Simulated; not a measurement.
# ClH8NSi3: a spread of methods and bases, part 2 of 2

Gaussian basis; the settings change from run to run.

### Step 7. MP2/cc-pVTZ-DK

File in.yaml:

```yaml
crystal:
  periodic: [false, false, false]
  atoms:
    - {symbol: Si, position_ang: [-1.523001, -0.702796, 0.456488]}
    - {symbol: N, position_ang: [-0.003797, -0.043315, -0.086755]}
    - {symbol: Si, position_ang: [1.458318, -0.961346, 0.152682]}
    - {symbol: Si, position_ang: [0.082854, 1.546166, -0.726638]}
    - {symbol: Cl, position_ang: [-0.141117, 2.970224, 0.742817]}
    - {symbol: H, position_ang: [-2.591432, 0.244466, 0.047621]}
    - {symbol: H, position_ang: [-1.543160, -0.868656, 1.932210]}
    - {symbol: H, position_ang: [-1.758097, -2.029987, -0.169011]}
    - {symbol: H, position_ang: [2.026375, -1.419499, -1.141554]}
    - {symbol: H, position_ang: [2.479895, -0.145645, 0.857433]}
    - {symbol: H, position_ang: [1.102952, -2.146480, 0.976509]}
    - {symbol: H, position_ang: [1.427354, 1.732393, -1.320326]}
    - {symbol: H, position_ang: [-0.996746, 1.789674, -1.706776]}
basis:
  gaussian: {orbitals: cc-pVTZ-DK}
hamiltonian: {xc: {name: HF}}
correlation: {method: mp2}
output: {forces: true}
```

The run is started by

```bash
> dft run in.yaml --threads 4 --pin off --events-out ev --progress --plain --max-ram 10444MiB
```

The log of the run, cut to the lines that bear on the results:

```text
Functional definition: HF
  name "HF"
  cite "Fock, Z. Phys. 61, 126 (1930) doi:10.1007/BF01340294"
  parent pbe
[...]
1585 factors; integrals over basis functions are off by at most 1.3e-3 eV
[...]
mean field -37792.77400760 eV, -1388.8588279170 hartree, gradient 4.2e-6 eV, S^2 0.000000; 0 other end points of the search recorded, 0 dependent functions left out
21 core orbitals not correlated: weight in the atoms' cores, before any rotation towards them, 1.000 or more for the frozen orbitals, at most 0.000 for the correlated occupied ones
reference -37792.77400760 eV, -1388.8588279170 hartree; 16, 16 occupied and 241, 241 virtual orbitals, 1585 factors
second order -21.06581082 eV of doubles, -0.00000000 eV of singles
[...]
Total energy: -37813.83981842 eV, -1389.6329821859 hartree
Relativity: scalar
[...]
Atom 3 at     0.082854     1.546166    -0.726638 Å, force     0.053022     0.220281    -0.373853 eV/Å
Atom 4 at    -0.141117     2.970224     0.742817 Å, force    -0.018791     0.102833     0.110442 eV/Å
Atom 5 at    -2.591432     0.244466     0.047621 Å, force     0.100457    -0.083043     0.038198 eV/Å
Atom 6 at    -1.543160    -0.868656     1.932210 Å, force     0.002042     0.010569    -0.135457 eV/Å
Atom 7 at    -1.758097    -2.029987    -0.169011 Å, force     0.023019     0.120126     0.065154 eV/Å
Atom 8 at     2.026375    -1.419499    -1.141554 Å, force    -0.046995     0.046070     0.122811 eV/Å
Atom 9 at     2.479895    -0.145645     0.857433 Å, force    -0.092094    -0.073257    -0.071023 eV/Å
Atom 10 at     1.102952    -2.146480     0.976509 Å, force     0.028574     0.109210    -0.076899 eV/Å
Atom 11 at     1.427354     1.732393    -1.320326 Å, force    -0.122272    -0.013890     0.048111 eV/Å
Atom 12 at    -0.996746     1.789674    -1.706776 Å, force     0.102844    -0.015402     0.088224 eV/Å
Dipole moment:     0.026062    -0.246289    -0.147705 e Å
```

Run time: 8 s. Hardware: 4 threads of Intel Xeon Platinum 8488C, shared host; peak memory 0.94 GiB.

Largest force 0.449 eV/Å, dipole 1.39 D.

### Step 8. rPW86-PBE/aug-pcseg-2

Options: D3(BJ) dispersion.

in.yaml, as its differences from that of step 7:

```diff
@@ -17,5 +17,4 @@
 basis:
-  gaussian: {orbitals: cc-pVTZ-DK}
-hamiltonian: {xc: {name: HF}}
-correlation: {method: mp2}
+  gaussian: {orbitals: aug-pcseg-2}
+hamiltonian: {xc: {name: rPW86-PBE}, dispersion: d3bj}
 output: {forces: true}
```

The command is unchanged.

The log of the run, cut to the lines that bear on the results:

```text
Functional definition: rPW86-PBE
  name "rPW86-PBE"
  cite "Murray, Lee & Langreth, J. Chem. Theory Comput. 5, 2754 (2009) doi:10.1021/ct900365q"
  cite "Perdew, Burke & Ernzerhof, Phys. Rev. Lett. 77, 3865 (1996) doi:10.1103/PhysRevLett.77.3865"
  parent pbe
[...]
1997 factors; their error is unknown
[...]
mean field -37819.96307551 eV, -1389.8580077332 hartree, gradient 2.5e-5 eV, S^2 0.000000; 0 other end points of the search recorded, 0 dependent functions left out
[...]
reference -37819.96328086 eV, -1389.8580152797 hartree; 37, 37 occupied and 393, 393 virtual orbitals, 1997 factors
Total energy: -37820.37813038 eV, -1389.8732607184 hartree
Atom 0 at    -1.523001    -0.702796     0.456488 Å, force    -0.366917    -0.157710     0.117381 eV/Å
Atom 1 at    -0.003797    -0.043315    -0.086755 Å, force    -0.011468    -0.047087    -0.029486 eV/Å
[...]
Atom 3 at     0.082854     1.546166    -0.726638 Å, force     0.063991     0.146309    -0.430130 eV/Å
Atom 4 at    -0.141117     2.970224     0.742817 Å, force    -0.050834     0.352329     0.339513 eV/Å
Atom 5 at    -2.591432     0.244466     0.047621 Å, force    -0.047873     0.031481    -0.012117 eV/Å
Atom 6 at    -1.543160    -0.868656     1.932210 Å, force    -0.008168    -0.010177     0.064457 eV/Å
Atom 7 at    -1.758097    -2.029987    -0.169011 Å, force    -0.017113    -0.058215    -0.020976 eV/Å
Atom 8 at     2.026375    -1.419499    -1.141554 Å, force     0.031269    -0.023992    -0.050539 eV/Å
Atom 9 at     2.479895    -0.145645     0.857433 Å, force     0.047789     0.027644     0.029638 eV/Å
Atom 10 at     1.102952    -2.146480     0.976509 Å, force    -0.003019    -0.047838     0.031225 eV/Å
Atom 11 at     1.427354     1.732393    -1.320326 Å, force     0.060348     0.005782    -0.039361 eV/Å
Atom 12 at    -0.996746     1.789674    -1.706776 Å, force    -0.047660     0.008673    -0.054961 eV/Å
Dipole moment:     0.025011    -0.238564    -0.139286 e Å
```

Run time: 11 s. Hardware: 4 threads of Intel Xeon Platinum 8488C, shared host; peak memory 1.2 GiB.

Largest force 0.492 eV/Å, dipole 1.33 D.

### Step 9. PBE0-DH/ANO-RCC-VTZP

Set apart from the defaults: charge +1, multiplicity 2, atoms shaken by 0.03 Å, high accuracy, the search for lower states set to full.

File in.yaml:

```yaml
crystal:
  periodic: [false, false, false]
  atoms:
    - {symbol: Si, position_ang: [-1.498366, -0.660670, 0.449207]}
    - {symbol: N, position_ang: [-0.008114, -0.085158, -0.116081]}
    - {symbol: Si, position_ang: [1.464058, -0.968770, 0.217557]}
    - {symbol: Si, position_ang: [0.071477, 1.533944, -0.674057]}
    - {symbol: Cl, position_ang: [-0.114940, 2.963245, 0.669438]}
    - {symbol: H, position_ang: [-2.578395, 0.256440, 0.069182]}
    - {symbol: H, position_ang: [-1.538094, -0.861086, 1.957174]}
    - {symbol: H, position_ang: [-1.775032, -2.078782, -0.136747]}
    - {symbol: H, position_ang: [2.007137, -1.453246, -1.151782]}
    - {symbol: H, position_ang: [2.484707, -0.135756, 0.891567]}
    - {symbol: H, position_ang: [1.095937, -2.127058, 0.997132]}
    - {symbol: H, position_ang: [1.388568, 1.705695, -1.310519]}
    - {symbol: H, position_ang: [-1.024441, 1.827993, -1.747501]}
basis:
  gaussian: {orbitals: ANO-RCC-VTZP}
total_charge: 1
magnetization: {spin_polarized: true, initial_magnetization: 1}
hamiltonian: {xc: {name: PBE0-DH}}
accuracy: high
scf: {lower_state_search: full}
output: {forces: true}
```

The command is unchanged.

The log of the run, cut to the lines that bear on the results:

```text
Functional definition: PBE0-DH
  name "PBE0-DH"
  cite "Brémond & Adamo, J. Chem. Phys. 135, 024106 (2011) doi:10.1063/1.3604569"
  cite "Perdew, Burke & Ernzerhof, Phys. Rev. Lett. 77, 3865 (1996) doi:10.1103/PhysRevLett.77.3865"
[...]
5262 factors; integrals over basis functions are off by at most 3.7e-9 eV
[...]
mean field -37838.88589341 eV, -1390.5534084646 hartree, gradient 6.0e-8 eV, S^2 0.764823; 5 other end points of the search recorded, 0 dependent functions left out
21 core orbitals not correlated: weight in the atoms' cores, before any rotation towards them, 1.000 or more for the frozen orbitals, at most 0.000 for the correlated occupied ones
reference -37838.88589736 eV, -1390.5534086100 hartree; 16, 15 occupied and 241, 242 virtual orbitals, 5262 factors
second order -25.41370123 eV of doubles, -0.00000000 eV of singles
[...]
Atom 3 at     0.071477     1.533944    -0.674057 Å, force    -0.160665     2.695638    -3.647449 eV/Å
Atom 4 at    -0.114940     2.963245     0.669438 Å, force    -0.215984     0.267164     1.188312 eV/Å
Atom 5 at    -2.578395     0.256440     0.069182 Å, force     0.152340     0.204688    -0.147690 eV/Å
Atom 6 at    -1.538094    -0.861086     1.957174 Å, force     0.509722     0.128961    -0.512368 eV/Å
Atom 7 at    -1.775032    -2.078782    -0.136747 Å, force     0.506071     0.938546     0.268090 eV/Å
Atom 8 at     2.007137    -1.453246    -1.151782 Å, force    -0.489064     0.525045     0.747387 eV/Å
Atom 9 at     2.484707    -0.135756     0.891567 Å, force    -0.283664     0.284572    -0.116206 eV/Å
Atom 10 at     1.095937    -2.127058     0.997132 Å, force    -0.331136    -0.379275     0.350851 eV/Å
Atom 11 at     1.388568     1.705695    -1.310519 Å, force     0.080942    -0.317356     0.162282 eV/Å
Atom 12 at    -1.024441     1.827993    -1.747501 Å, force     0.775424    -0.782620     1.024169 eV/Å
Dipole moment:     0.038948    -0.816408    -0.036393 e Å
```

Wall time 6.1 min (4 threads of Intel Xeon Platinum 8488C, shared host); peak memory 4.4 GiB.

Largest force 4.538 eV/Å, ⟨S²⟩ 0.765.

### Step 10. LC-wPBE/6-31G*

Options: high accuracy.

File in.yaml:

```yaml
crystal:
  periodic: [false, false, false]
  atoms:
    - {symbol: Si, position_ang: [-1.523001, -0.702796, 0.456488]}
    - {symbol: N, position_ang: [-0.003797, -0.043315, -0.086755]}
    - {symbol: Si, position_ang: [1.458318, -0.961346, 0.152682]}
    - {symbol: Si, position_ang: [0.082854, 1.546166, -0.726638]}
    - {symbol: Cl, position_ang: [-0.141117, 2.970224, 0.742817]}
    - {symbol: H, position_ang: [-2.591432, 0.244466, 0.047621]}
    - {symbol: H, position_ang: [-1.543160, -0.868656, 1.932210]}
    - {symbol: H, position_ang: [-1.758097, -2.029987, -0.169011]}
    - {symbol: H, position_ang: [2.026375, -1.419499, -1.141554]}
    - {symbol: H, position_ang: [2.479895, -0.145645, 0.857433]}
    - {symbol: H, position_ang: [1.102952, -2.146480, 0.976509]}
    - {symbol: H, position_ang: [1.427354, 1.732393, -1.320326]}
    - {symbol: H, position_ang: [-0.996746, 1.789674, -1.706776]}
basis:
  gaussian: {orbitals: "6-31G*"}
hamiltonian: {xc: {name: LC-wPBE}}
accuracy: high
```

Same command.

The log of the run, cut to the lines that bear on the results:

```text
Functional definition: LC-wPBE
  name "LC-wPBE"
  cite "Vydrov & Scuseria, J. Chem. Phys. 125, 234109 (2006) doi:10.1063/1.2409292"
  cite "Heyd & Scuseria, J. Chem. Phys. 120, 7274 (2004) doi:10.1063/1.1668634"
  cite "Ernzerhof & Perdew, J. Chem. Phys. 109, 3313 (1998) doi:10.1063/1.476928"
  cite "Perdew, Burke & Ernzerhof, Phys. Rev. Lett. 77, 3865 (1996) doi:10.1103/PhysRevLett.77.3865"
  parent pbe
[...]
2457 factors; integrals over basis functions are off by at most 9.2e-9 eV
734 factors; integrals over basis functions are off by at most 3.0e-9 eV
[...]
mean field -37764.98446554 eV, -1387.8375810826 hartree, gradient 3.3e-8 eV, S^2 0.000000; 0 other end points of the search recorded, 0 dependent functions left out
reference -37764.98446554 eV, -1387.8375810826 hartree; 37, 37 occupied and 70, 70 virtual orbitals, 2457 factors
Total energy: -37764.98446554 eV, -1387.8375810826 hartree
```

Wall time 2.6 s (4 threads of Intel Xeon Platinum 8488C, shared host); peak memory 0.47 GiB.

### Step 11. The runs in one table

```
                 level  charge  multiplicity               geometry  functions  energy (eV)     time
     wB97M-V/6-31++G**       0             1                relaxed        159   -37773.999    4.3 s
       LC-wPBE/cc-pVTZ       0             1  relaxed, point charge        278   -37769.413    1.7 s
    PBE-QIDH/def2-SVPD       0             1                relaxed        183   -37740.123    1.4 s
rPW86-PBE/ANO-RCC-VTZP       0             3                 shaken        278   -37900.892     39 s
       r2SCANh/cc-pVDZ       0             1                 shaken        126   -37771.958    3.3 s
        MP2/cc-pVTZ-DK       0             1                relaxed        278   -37813.840      8 s
 rPW86-PBE/aug-pcseg-2       0             1                relaxed        430   -37820.378     11 s
  PBE0-DH/ANO-RCC-VTZP       1             2                 shaken        278   -37842.063  6.1 min
        LC-wPBE/6-31G*       0             1                relaxed        107   -37764.984    2.6 s
```

### Step 12. Summary of results

The summary covers parts 1 to 2.

| quantity | value |
| --- | --- |
| runs | 9 |
| quickest | PBE-QIDH/def2-SVPD, 1.4 s |
| slowest | PBE0-DH/ANO-RCC-VTZP, 6.1 min |
| spread of total energies, same state and geometry | 80.3 eV |
| dipole, same state and geometry | 1.33 to 1.39 D |

What this shows: PBE0-DH/ANO-RCC-VTZP took 271 times as long as PBE-QIDH/def2-SVPD. The jobs differ in tasks and options as well as level. Total energies at one charge and spin differ by 80 eV between levels, so only differences within one level mean anything. Some of these runs are scalar-relativistic and others not, which shifts the totals of all-electron atoms past neon by several eV an atom and more; core potentials, where a basis has them, take the core out of the total altogether. At the PBE0-D4/def2-TZVP geometry and in the same state, the sound runs without point charges leave forces up to 0.49 eV/Å (rPW86-PBE/aug-pcseg-2), against 6.9 eV/Å where the atoms were moved.
